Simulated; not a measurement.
**SrCd2Sb2: a trial structure relaxed**

Where does SrCd2Sb2 go from the start given, structure reported for this formula (P-3m1, No. 164)?

Program: an electronic-structure code. Level of theory: DFT PBE, scalar-relativistic, plane waves, PAW. These are calculated values, not measurements.

## 1. The starting structure

Symmetry: P-3m1, No. 164, trigonal system. The conventional cell has a = 4.709 Å, b = 4.709 Å, c = 7.822 Å, α = 90.00°, β = 90.00°, γ = 120.00°. Sr (site symmetry -3m) is surrounded by 6 Sb at 3.35 Å. Around Cd (site symmetry 3m) lie 4 Sb at 2.87 to 2.97 Å. Sb (site symmetry 3m) has 4 Cd at 2.87 to 2.97 Å and 3 Sr at 3.35 Å in its first shell of neighbours.

As a file:

```xyz
5
Lattice="4.7090 0.0000 0.0000 -2.3545 4.0781 0.0000 0.0000 0.0000 7.8220" Properties=species:S:1:pos:R:3 pbc="T T T"
Sr    0.0000    0.0000    0.0000
Cd    0.0000    2.7187    4.9341
Cd    2.3545    1.3594    2.8879
Sb    0.0000    2.7187    1.9618
Sb    2.3545    1.3594    5.8602
```

## 2. Quick check of gap, pressure and forces

input.yaml

```yaml
crystal:
  lattice:
    - [4.7089984297, 0.0, 0.0]
    - [-2.3544992149, 4.0781122665, 0.0]
    - [0.0, 0.0, 7.822]
  atoms:
    - { symbol: Sr, position: [0.0, 0.0, 0.0] }
    - { symbol: Cd, position: [0.3333333333, 0.6666666667, 0.6308] }
    - { symbol: Cd, position: [0.6666666667, 0.3333333333, 0.3692] }
    - { symbol: Sb, position: [0.3333333333, 0.6666666667, 0.2508] }
    - { symbol: Sb, position: [0.6666666667, 0.3333333333, 0.7492] }
basis:
  ecutwfc: 420
kpoints:
  mp_grid: { grid: [6, 6, 4] }
hamiltonian:
  xc: pbe
scf:
  occupations: { method: gaussian, width: 0.1 }
  lower_state_search: "off"
output:
  forces: true
  stress: true
  eigenvalues: true
```

Command:

```sh
dft run input.yaml --threads 1 --pin off --max-ram 2560MiB --backend cpu --events-out ev --progress --plain --runs-dir out
```

What it wrote, cut to the lines that bear on the results:

```text
[...]
SCF converged after 10 iterations
Free energy (F): -33024.646724 eV
[...]
E sigma→0 (E₀):  -33024.645888 eV
Entropy (-TS):   -0.001673 eV (-0.335 meV/atom)
Fermi energy:    9.861472 eV
[...]
--- Forces (eV/Å), atoms counted from 1 ---
  atom   1  Sr    -0.00000000    -0.00000000     0.00000000
  atom   2  Cd     0.00000000     0.00000000     0.01776848
  atom   3  Cd    -0.00000000    -0.00000000    -0.01776848
  atom   4  Sb     0.00000000     0.00000000    -0.15807030
  atom   5  Sb    -0.00000000    -0.00000000     0.15807030
[...]
--- Stress (GPa, compression-positive) ---
        2.215057       0.000000      -0.000000
        0.000000       2.215057      -0.000000
       -0.000000      -0.000000       1.661584
  P = ⅓ Tr σ = 2.0306 GPa (20.306 kbar)
--- Band table (eV; the first three rows and the last of 24) ---
[...]
```

Run time: 8.6 s. Hardware: 1 thread of Arm Neoverse V2, shared host; peak memory 0.46 GiB.

Read-out: pressure 2.0 GPa, largest force 0.16 eV/Å, gap on this mesh 0.06 eV. By this gap the next run takes a mesh of 12×12×6 and a smearing of 0.01 eV.

## 3. The relaxation

input.yaml: that of step 2 with these lines changed.

```diff
@@ -14,3 +14,3 @@
 kpoints:
-  mp_grid: { grid: [6, 6, 4] }
+  mp_grid: { grid: [12, 12, 6] }
 hamiltonian:
@@ -18,4 +18,3 @@
 scf:
-  occupations: { method: gaussian, width: 0.1 }
-  lower_state_search: "off"
+  occupations: { method: gaussian, width: 0.01 }
 output:
@@ -24 +23,6 @@
   eigenvalues: true
+relax:
+  adjacent_minimum: "off"
+  f_tol: 0.01
+  max_steps: 80
+  cell: { stress_tol: 0.05 }
```

Command:

```sh
dft run input.yaml --threads 1 --pin off --max-ram 2560MiB --backend cpu --events-out ev --progress --plain --runs-dir out
```

What it wrote:

```text
Warning: RAYON_NUM_THREADS=1 ignored (pool sized by the plan → 1); use --threads N
Engine: dft, aarch64-unknown-linux-gnu
Pseudopotentials: kind: paw
Pseudopotential: Sr, paw, valence charge 10, recommended cutoff 420 eV (normal), Sr.paw
Pseudopotential: Cd, paw, valence charge 20, recommended cutoff 420 eV (normal), Cd.paw
Pseudopotential: Sb, paw, valence charge 15, recommended cutoff 420 eV (normal), Sb.paw
Functional definition: PBE
  parameter kappa = 0.804
  parameter beta = 0.06672455060314922
  exchange = pbe_x(kappa = kappa, mu = beta*pi^2/3)
  correlation = pbe_c(beta = beta)
Crystal: 5 atoms, lattice volume = 150.212 Å³
Basis set: ecut = 420 eV, 2949 PW (Γ), exchange–correlation on 64×64×108 points (8 copies of the dense FFT grid, shifted against one another)
Bands: 48, of which v1, the nominal top of the filled ones, is band 40 counted from 1 (39 counted from 0)
Symmetry: 12 space group operations
Space group: P-3m1 (ITA 164), of the structure as read, at distance tolerance 5.3e-5 Å
k-points: 100 of 864
Non-local potential: Sr, projectors of the file, l = 0: 3, l = 1: 2, l = 2: 2
Non-local potential: Cd, projectors of the file, l = 0: 3, l = 1: 2, l = 2: 2, l = 3: 1
Non-local potential: Sb, projectors of the file, l = 0: 2, l = 1: 2, l = 2: 2, l = 3: 2
PAW form: soft (Blöchl's): semilocal exchange-correlation on the pseudo side does not see the compensation charge
PAW one-centre angular grid: Sr, 110 points (default); XC on 64 Gauss nodes
PAW one-centre angular grid: Cd, 590 points (default); XC on 64 Gauss nodes
PAW one-centre angular grid: Sb, 590 points (default); XC on 64 Gauss nodes
Initial density: superposition of atomic densities (neutral atoms: chi_scale 0, normalization atom), corrected by the library's trained network
Initial wavefunctions: pseudopotential atomic-orbital guess
Functional: x = pbe(κ = 0.804, μ = 0.2195149727645171), c = pbe(β = 0.06672455060314922)
SCF iter   1: F=—  HF=-33024.660704 eV  |F-HF|=—  |Δ(HF+E_count)|=         —  Δρ=1.49e-3  dr2=9.85e-3  ethr=1.77e-3  ⟨swp⟩=8.8  Hψ=21344  notcnv=0
preconditioner: auto → Resta (q_TF=auto, 2.456 Å⁻¹)  ε∞=3.9  [insulator: Δε(μ)=0.036 eV  Ē_g=11.446 eV  σ=0.010 eV  W_gap=0.99  n_scr=36 (ndim 8)  ℏωp=19.6 eV  f_vac=0.044  D(μ)=0.02/eV (n_scr^D=0)  ε∞_Penn≈3.9]
SCF iter   2: F=—  HF=-33024.663412 eV  |F-HF|=—  |Δ(HF+E_count)|=   2.71e-3  Δρ=9.33e-4  dr2=2.37e-3  ethr=1.23e-5  ⟨swp⟩=3.1  Hψ=8748  notcnv=0  defer=256
SCF iter   3: F=—  HF=-33024.663437 eV  |F-HF|=—  |Δ(HF+E_count)|=   2.50e-5  Δρ=5.03e-4  dr2=7.21e-4  ethr=2.96e-6  ⟨swp⟩=2.1  Hψ=5547  notcnv=0  defer=256
SCF iter   4: F=—  HF=-33024.663579 eV  |F-HF|=—  |Δ(HF+E_count)|=   1.43e-4  Δρ=1.28e-4  dr2=4.37e-5  ethr=9.01e-7  ⟨swp⟩=2.1  Hψ=7141  notcnv=0  defer=256
SCF iter   5: F=—  HF=-33024.663598 eV  |F-HF|=—  |Δ(HF+E_count)|=   1.90e-5  Δρ=7.11e-5  dr2=1.05e-5  ethr=5.46e-8  ⟨swp⟩=2.0  Hψ=8159  notcnv=0  defer=256
SCF iter   6: F=—  HF=-33024.663604 eV  |F-HF|=—  |Δ(HF+E_count)|=   5.04e-6  Δρ=1.96e-5  dr2=6.42e-7  ethr=1.31e-8  ⟨swp⟩=2.0  Hψ=8223  notcnv=0  defer=256
SCF iter   7: F=-33024.663604 eV  HF=-33024.663604 eV  |F-HF|=1.38e-7  |Δ(HF+E_count)|=   7.65e-7  Δρ=5.82e-6  dr2=8.71e-8  ethr=1.25e-10  ⟨swp⟩=10.8  Hψ=23468  notcnv=0
SCF 1 converged in 7 iterations: F = -33024.663604 eV  dr2 = 8.71e-8
relax step   1: F+E_penalty+E_count = -33024.66360443 eV  Δ(F+E_penalty+E_count) = +0.000e0 eV  max|allowed force component| = 1.572e-1 eV/Å  Δτ_max = 0.0000 Å  P = +2.011 GPa  Ω = 150.212 Å³  (7 SCF iters, dr2 threshold 1.00e-7 eV, accepted)
Crystal: 5 atoms, lattice volume = 158.859 Å³
Basis set: ecut = 420 eV, 3039 PW (Γ), exchange–correlation on 64×64×108 points (8 copies of the dense FFT grid, shifted against one another)
Initial density: handed on by an earlier stage of this run
Initial wavefunctions: those handed on with the density
iter 1 solved again at ethr=8.96e-5 eV; its pass at ethr=3.10e-3 eV (dr2=7.16e-2 eV) is discarded
SCF iter   1: F=—  HF=-33024.709885 eV  |F-HF|=—  |Δ(HF+E_count)|=         —  Δρ=2.82e-3  dr2=7.37e-2  ethr=8.96e-5  ⟨swp⟩=2.7  Hψ=23106  notcnv=0
preconditioner: auto → LDOS  [insulator: Δε(μ)=0.082 eV  Ē_g=11.313 eV  σ=0.010 eV  W_gap=0.53  n_scr=36 (ndim 8)  ℏωp=19.1 eV  f_vac=0.051  D(μ)=0.90/eV (n_scr^D=2)  ε∞_Penn≈3.8  β→1.0]
SCF iter   2: F=—  HF=-33024.730581 eV  |F-HF|=—  |Δ(HF+E_count)|=   2.07e-2  Δρ=4.35e-3  dr2=1.74e-1  ethr=8.96e-5  ⟨swp⟩=4.9  Hψ=10591  notcnv=0  defer=1  recentre
preconditioner: auto → Resta (q_TF=auto, 2.434 Å⁻¹)  ε∞=3.9  [insulator: Δε(μ)=0.010 eV  Ē_g=11.135 eV  σ=0.010 eV  W_gap=0.51  n_scr=36 (ndim 8)  ℏωp=19.1 eV  f_vac=0.047  D(μ)=0.50/eV (n_scr^D=0)  ε∞_Penn≈3.9  β→0.5]
SCF iter   3: F=—  HF=-33024.695823 eV  |F-HF|=—  |Δ(HF+E_count)|=   3.48e-2  Δρ=6.66e-4  dr2=6.35e-4  ethr=8.96e-5  ⟨swp⟩=3.2  Hψ=9947  notcnv=0  defer=230
SCF iter   4: F=—  HF=-33024.695924 eV  |F-HF|=—  |Δ(HF+E_count)|=   1.01e-4  Δρ=1.91e-4  dr2=7.95e-5  ethr=7.94e-7  ⟨swp⟩=2.0  Hψ=7950  notcnv=0  defer=254
SCF iter   5: F=—  HF=-33024.695948 eV  |F-HF|=—  |Δ(HF+E_count)|=   2.31e-5  Δρ=6.33e-5  dr2=1.14e-5  ethr=9.94e-8  ⟨swp⟩=2.1  Hψ=6711  notcnv=0  defer=254
SCF iter   6: F=—  HF=-33024.695956 eV  |F-HF|=—  |Δ(HF+E_count)|=   8.86e-6  Δρ=2.50e-5  dr2=1.35e-6  ethr=1.42e-8  ⟨swp⟩=2.0  Hψ=6420  notcnv=0  defer=254
SCF iter   7: F=-33024.695958 eV  HF=-33024.695958 eV  |F-HF|=2.84e-7  |Δ(HF+E_count)|=   1.34e-6  Δρ=1.25e-5  dr2=2.43e-7  ethr=6.25e-10  ⟨swp⟩=11.4  Hψ=22418  notcnv=0
SCF 2 converged in 7 iterations: F = -33024.695958 eV  dr2 = 2.43e-7
relax step   2: F+E_penalty+E_count = -33024.69595806 eV  Δ(F+E_penalty+E_count) = -3.235e-2 eV  max|allowed force component| = 1.702e-1 eV/Å  Δτ_max = 0.0326 Å  P = -0.596 GPa  Ω = 158.859 Å³  energy of the carried Pulay correction = -1.766e-3 eV  (7 SCF iters, dr2 threshold 5.00e-7 eV, accepted)
Crystal: 5 atoms, lattice volume = 157.398 Å³
Basis set: ecut = 420 eV, 3027 PW (Γ), exchange–correlation on 64×64×108 points (8 copies of the dense FFT grid, shifted against one another)
iter 1 solved again at ethr=3.73e-6 eV; its pass at ethr=3.10e-3 eV (dr2=2.98e-3 eV) is discarded
SCF iter   1: F=—  HF=-33024.705316 eV  |F-HF|=—  |Δ(HF+E_count)|=         —  Δρ=1.05e-3  dr2=3.02e-3  ethr=3.73e-6  ⟨swp⟩=3.3  Hψ=23877  notcnv=0
preconditioner: auto → Resta (q_TF=auto, 2.437 Å⁻¹)  ε∞=3.9  [insulator: Δε(μ)=0.022 eV  Ē_g=11.273 eV  σ=0.010 eV  W_gap=0.89  n_scr=36 (ndim 8)  ℏωp=19.2 eV  f_vac=0.045  D(μ)=0.15/eV (n_scr^D=0)  ε∞_Penn≈3.9]
SCF iter   2: F=—  HF=-33024.704721 eV  |F-HF|=—  |Δ(HF+E_count)|=   5.95e-4  Δρ=5.14e-4  dr2=2.87e-4  ethr=3.73e-6  ⟨swp⟩=3.4  Hψ=8767  notcnv=0
SCF iter   3: F=—  HF=-33024.704694 eV  |F-HF|=—  |Δ(HF+E_count)|=   2.63e-5  Δρ=1.98e-4  dr2=4.92e-5  ethr=3.59e-7  ⟨swp⟩=2.0  Hψ=5245  notcnv=0
SCF iter   4: F=—  HF=-33024.704698 eV  |F-HF|=—  |Δ(HF+E_count)|=   3.53e-6  Δρ=4.55e-5  dr2=4.37e-6  ethr=6.15e-8  ⟨swp⟩=2.5  Hψ=7065  notcnv=0
SCF iter   5: F=—  HF=-33024.704699 eV  |F-HF|=—  |Δ(HF+E_count)|=   9.41e-7  Δρ=1.83e-5  dr2=7.99e-7  ethr=6.25e-10  ⟨swp⟩=7.1  Hψ=21443  notcnv=0
SCF iter   6: F=-33024.704700 eV  HF=-33024.704700 eV  |F-HF|=1.14e-7  |Δ(HF+E_count)|=   7.42e-7  Δρ=4.73e-6  dr2=8.36e-8  ethr=6.25e-10  ⟨swp⟩=6.2  Hψ=18289  notcnv=0
SCF 3 converged in 6 iterations: F = -33024.704700 eV  dr2 = 8.36e-8
relax step   3: F+E_penalty+E_count = -33024.70469967 eV  Δ(F+E_penalty+E_count) = -8.742e-3 eV  max|allowed force component| = 1.662e-2 eV/Å  Δτ_max = 0.0310 Å  P = -0.080 GPa  Ω = 157.398 Å³  energy of the carried Pulay correction = -1.474e-3 eV  (6 SCF iters, dr2 threshold 5.00e-7 eV, accepted)
Crystal: 5 atoms, lattice volume = 156.961 Å³
iter 1 solved again at ethr=2.24e-7 eV; its pass at ethr=3.10e-3 eV (dr2=1.80e-4 eV) is discarded
SCF iter   1: F=—  HF=-33024.705011 eV  |F-HF|=—  |Δ(HF+E_count)|=         —  Δρ=1.77e-4  dr2=1.59e-4  ethr=2.24e-7  ⟨swp⟩=3.0  Hψ=22597  notcnv=0
preconditioner: auto → Resta (q_TF=auto, 2.438 Å⁻¹)  ε∞=3.9  [insulator: Δε(μ)=0.021 eV  Ē_g=11.287 eV  σ=0.010 eV  W_gap=0.86  n_scr=36 (ndim 8)  ℏωp=19.2 eV  f_vac=0.046  D(μ)=0.17/eV (n_scr^D=0)  ε∞_Penn≈3.9]
SCF iter   2: F=—  HF=-33024.704984 eV  |F-HF|=—  |Δ(HF+E_count)|=   2.69e-5  Δρ=9.25e-5  dr2=2.11e-5  ethr=1.99e-7  ⟨swp⟩=2.0  Hψ=5180  notcnv=0
SCF iter   3: F=—  HF=-33024.704984 eV  |F-HF|=—  |Δ(HF+E_count)|=   3.89e-7  Δρ=2.84e-5  dr2=1.49e-6  ethr=2.64e-8  ⟨swp⟩=2.0  Hψ=5381  notcnv=0
SCF iter   4: F=—  HF=-33024.704984 eV  |F-HF|=—  |Δ(HF+E_count)|=   2.59e-8  Δρ=9.27e-6  dr2=1.88e-7  ethr=1.86e-9  ⟨swp⟩=2.0  Hψ=6612  notcnv=0
SCF iter   5: F=—  HF=-33024.704984 eV  |F-HF|=—  |Δ(HF+E_count)|=   4.53e-8  Δρ=3.66e-6  dr2=2.52e-8  ethr=3.09e-11  ⟨swp⟩=6.7  Hψ=21187  notcnv=0
SCF iter   6: F=-33024.704984 eV  HF=-33024.704984 eV  |F-HF|=1.98e-9  |Δ(HF+E_count)|=   1.12e-8  Δρ=8.74e-7  dr2=2.09e-9  ethr=3.09e-11  ⟨swp⟩=4.2  Hψ=15395  notcnv=0
SCF 4 converged in 6 iterations: F = -33024.704984 eV  dr2 = 2.09e-9
relax step   4: F+E_penalty+E_count = -33024.70498422 eV  Δ(F+E_penalty+E_count) = -2.845e-4 eV  max|allowed force component| = 3.022e-3 eV/Å  Δτ_max = 0.0043 Å  P = +0.010 GPa  Ω = 156.961 Å³  energy of the carried Pulay correction = -1.387e-3 eV  (6 SCF iters, dr2 threshold 2.47e-8 eV, accepted)
Basis set: ecut = 420 eV, 3027 PW (Γ), exchange–correlation on 72×72×108 points (8 copies of the dense FFT grid, shifted against one another)
Initial wavefunctions: pseudopotential atomic-orbital guess (no wavefunctions were taken with the density)
iter 1 solved again at ethr=1.04e-6 eV; its pass at ethr=3.10e-3 eV (dr2=8.28e-4 eV) is discarded
SCF iter   1: F=—  HF=-33024.706248 eV  |F-HF|=—  |Δ(HF+E_count)|=         —  Δρ=7.16e-5  dr2=1.39e-6  ethr=1.04e-6  ⟨swp⟩=3.5  Hψ=33942  notcnv=0
eigensolver tolerance schedule: the retry pair's looser diagonalisation over-reported the residual by 594.86 of it (diagonalisation noise at 0.25 of the residual, at the tolerance the schedule requests for it); recorded, not acted on — ethr = c·dr2/N_el stays at c = 1.0e-1
preconditioner: auto → Resta (q_TF=auto, 2.438 Å⁻¹)  ε∞=3.9  [insulator: Δε(μ)=0.021 eV  Ē_g=11.290 eV  σ=0.010 eV  W_gap=0.87  n_scr=36 (ndim 8)  ℏωp=19.2 eV  f_vac=0.046  D(μ)=0.17/eV (n_scr^D=0)  ε∞_Penn≈3.9]
SCF iter   2: F=—  HF=-33024.706260 eV  |F-HF|=—  |Δ(HF+E_count)|=   1.23e-5  Δρ=3.33e-5  dr2=3.59e-7  ethr=1.74e-9  ⟨swp⟩=3.0  Hψ=10423  notcnv=0
SCF iter   3: F=—  HF=-33024.706261 eV  |F-HF|=—  |Δ(HF+E_count)|=   3.79e-7  Δρ=9.83e-6  dr2=2.56e-8  ethr=4.49e-10  ⟨swp⟩=2.0  Hψ=6481  notcnv=0
SCF iter   4: F=—  HF=-33024.706261 eV  |F-HF|=—  |Δ(HF+E_count)|=   3.55e-8  Δρ=8.24e-7  dr2=4.44e-10  ethr=3.21e-11  ⟨swp⟩=2.0  Hψ=8549  notcnv=0
SCF iter   5: F=—  HF=-33024.706261 eV  |F-HF|=—  |Δ(HF+E_count)|=  5.82e-10  Δρ=2.63e-7  dr2=1.04e-10  ethr=1.00e-12  ⟨swp⟩=6.0  Hψ=19193  notcnv=0
SCF iter   6: F=-33024.706261 eV  HF=-33024.706261 eV  |F-HF|=1.46e-11  |Δ(HF+E_count)|=  9.46e-11  Δρ=6.27e-8  dr2=1.19e-11  ethr=1.00e-12  ⟨swp⟩=5.0  Hψ=15280  notcnv=0
SCF 5 converged in 6 iterations: F = -33024.706261 eV  dr2 = 1.19e-11
relax step   5: F+E_penalty+E_count = -33024.70626065 eV  Δ(F+E_penalty+E_count) = -1.276e-3 eV  max|allowed force component| = 2.966e-3 eV/Å  Δτ_max = 0.0000 Å  P = +0.004 GPa  Ω = 156.961 Å³  stress off target by 8.06e-3 GPa  SCF on the basis re-selected at this cell (its energy is not comparable with the rows above)  (6 SCF iters)
basis re-selected at this cell: Δ(F+E_penalty+E_count) = -1.276e-3 eV, ΔP = -0.006 GPa vs the last step (what re-selecting the basis moved, of the pressure what is left beyond the Pulay correction that the steps carried, after the strain that the cell walked since its last selection, with what the two solves' SCF thresholds leave and, on support functions, any second-order correction that the steps lacked; it is no measure of the basis error at this ecutwfc). The dense FFT grid was sized anew with the basis: this SCF ran on 36×36×54 points, the steps before it on 32×32×54, so part of this shift can come from that change (see relax.cell in the input reference). This SCF's stress stands 8.06e-3 GPa from its target on what of the cell is left free (relax.cell.stress_tol is 5.00e-2 GPa) and its largest allowed force component is 2.97e-3 eV/Å (relax.f_tol is 1.00e-2 eV/Å): within both
SCF converged after 6 iterations
Free energy (F): -33024.706261 eV
Harris-Foulkes:  -33024.706261 eV  (|F-HF|=1.46e-11)
Internal energy: -33024.706252 eV  (E = F + TS)
E sigma→0 (E₀):  -33024.706256 eV
Entropy (-TS):   -0.000009 eV (-0.002 meV/atom)
Fermi energy:    9.149951 eV
--- Per-component energies (eV) ---
  E_band       = -1431.061079
  E_kinetic    = 1668.369921
  E_local      = -12408.595318  (includes V_loc(G=0)·N_el)
  E_nonlocal   = 993.422672
  E_hartree    = 5613.505804
  E_xc         = -803.605605
  E_vxc        = -797.873568  (∫ρ·V_xc dr)
  E_paw        = -20013.596707  (= ΣΔE_a)
  E_vpaw       = -2113.396218  (= ΣTr[D̂ρ^β])
  E_aug_tail   = 0.000023  (compensation charges beyond the density's cutoff)
  E_ewald      = -8074.207040
  E_smearing   = -0.000009  (= −TS)
  E_closure    = 0.000000  (closes the sum)
  Σ components = -33024.706261   (vs F -33024.706261, Δ=0.00e0)
--- Forces (eV/Å), atoms counted from 1 ---
  atom   1  Sr     0.00000000     0.00000000     0.00000000
  atom   2  Cd     0.00000000    -0.00000000    -0.00296574
  atom   3  Cd    -0.00000000     0.00000000     0.00296574
  atom   4  Sb    -0.00000000    -0.00000000     0.00113911
  atom   5  Sb     0.00000000     0.00000000    -0.00113911
  max |Σ_I F_I| component: 2.31e-17 eV/Å
--- Stress (GPa, compression-positive) ---
        0.008061      -0.000000       0.000000
       -0.000000       0.008061       0.000000
        0.000000       0.000000      -0.005059
  P = ⅓ Tr σ = 0.0037 GPa (0.037 kbar)
--- Band table (eV; the first three rows and the last of 100) ---
  k-point 0: bands = ["-93.6487", "-93.6485", "-54.7075", "-54.7075", "-54.7057", "-54.7057", "-54.7054", "-54.7034", "-26.6936", "-19.2247", "-19.2247", "-19.2245", "-19.2245", "-19.2046", "-19.2045", "-19.2042", "-19.2042", "-19.2035", "-19.2035", "-8.7518", "-8.6809", "-8.6809", "-0.8651", "-0.5666", "0.2523", "0.2523", "0.2703", "0.2703", "0.4512", "0.4512", "0.5277", "0.6376", "0.6376", "1.0454", "4.7040", "7.9902", "7.9902", "8.9098", "9.1972", "9.1972", "9.3839", "9.6762", "11.1971", "11.5100", "11.5100", "12.4074", "12.4074", "12.8597"]
  k-point 1: bands = ["-93.6487", "-93.6485", "-54.7075", "-54.7075", "-54.7057", "-54.7057", "-54.7054", "-54.7034", "-26.6936", "-19.2248", "-19.2248", "-19.2245", "-19.2245", "-19.2046", "-19.2044", "-19.2042", "-19.2042", "-19.2036", "-19.2036", "-8.7519", "-8.6809", "-8.6809", "-0.8356", "-0.5710", "0.2516", "0.2516", "0.2708", "0.2708", "0.4518", "0.4518", "0.5286", "0.6371", "0.6371", "0.9671", "4.8878", "8.0468", "8.0468", "8.4520", "9.0732", "9.0732", "9.1394", "10.2518", "11.3641", "11.5721", "11.5721", "12.3691", "12.3691", "13.0805"]
  k-point 2: bands = ["-93.6487", "-93.6485", "-54.7075", "-54.7075", "-54.7057", "-54.7057", "-54.7054", "-54.7034", "-26.6936", "-19.2248", "-19.2248", "-19.2244", "-19.2244", "-19.2046", "-19.2044", "-19.2041", "-19.2041", "-19.2037", "-19.2037", "-8.7521", "-8.6809", "-8.6809", "-0.7658", "-0.5863", "0.2504", "0.2504", "0.2718", "0.2718", "0.4529", "0.4529", "0.5322", "0.6359", "0.6359", "0.8128", "5.3263", "7.6672", "8.2096", "8.2096", "8.7931", "8.7931", "9.1605", "10.4775", "11.5941", "11.5941", "12.0587", "12.5782", "12.5782", "13.2256"]
  k-point 99: bands = ["-93.6486", "-93.6486", "-54.7077", "-54.7072", "-54.7072", "-54.7055", "-54.7039", "-54.7039", "-26.6914", "-19.2246", "-19.2243", "-19.2243", "-19.2237", "-19.2043", "-19.2043", "-19.2038", "-19.2036", "-19.2034", "-19.2034", "-8.7294", "-8.7272", "-8.7272", "-0.5228", "-0.5228", "0.3029", "0.3651", "0.4135", "0.4135", "0.4332", "0.4764", "0.4764", "0.5893", "1.3406", "1.3406", "4.7202", "4.7202", "6.2291", "6.6927", "7.6979", "7.6979", "10.7357", "10.7357", "12.4231", "12.7659", "12.7659", "13.0259", "13.7320", "13.7320"]
--- Relaxed structure (4 steps of the walk, 4 accepted, 1 SCFs on fresh bases) ---
  F+E_penalty+E_count = -33024.70626065 eV   max|allowed force component| = 2.966e-3 eV/Å   (the final SCF, on the basis selected at the relaxed cell)
  cell:  # Å, volume = 156.9606 Å³
    - [4.789996974752347, 2.936417067930089e-11, 1.1373896204567849e-34]
    - [-2.3949984874016037, 4.14825906417146, -5.493736336966995e-34]
    - [-1.511431654829212e-33, 1.1335737411219091e-33, 7.89931678079393]
  atoms:
    - { symbol: Sr, position: [1.6739196954053258e-34, 5.667121899043952e-35, 5.950307720449782e-35] }
    - { symbol: Cd, position: [0.3333333333333333, 0.6666666666666666, 0.6322585244507668] }
    - { symbol: Cd, position: [0.6666666666666667, 0.3333333333333333, 0.3677414755492332] }
    - { symbol: Sb, position: [0.3333333333333333, 0.6666666666666666, 0.25003644127501023] }
    - { symbol: Sb, position: [0.6666666666666667, 0.3333333333333333, 0.7499635587249898] }
```

It took 3.1 min on 1 thread of Arm Neoverse V2, shared host; peak memory 0.77 GiB.

The steps of the relaxation:

```csv
step,E - E(step 1) (eV/cell),largest force component (eV/Å),pressure (GPa),volume (Å³)
1,0.0000,0.1572,2.01,150.21
2,-0.0324,0.1702,-0.60,158.86
3,-0.0411,0.0166,-0.08,157.40
4,-0.0414,0.0030,0.01,156.96
5,-0.0427,0.0030,0.00,156.96
```

Step 1 is the start. Step 5 repeats the geometry before it on a plane-wave basis chosen anew for that cell, so its energy need not be comparable with the rows above.

|  | before | after | change |
| --- | --- | --- | --- |
| a (Å) | 4.709 | 4.790 | +1.7 % |
| b (Å) | 4.709 | 4.790 | +1.7 % |
| c (Å) | 7.822 | 7.899 | +1.0 % |
| volume (Å³/atom) | 30.04 | 31.39 | +4.5 % |
| shortest distance (Å) | 2.872 | 2.918 | +1.6 % |
| space group (0.01 Å) | P-3m1 | P-3m1 | same |

The run keeps the 12 symmetry operations of the start, so it could not have lowered the symmetry.

(Continued in part 2 of 2.)
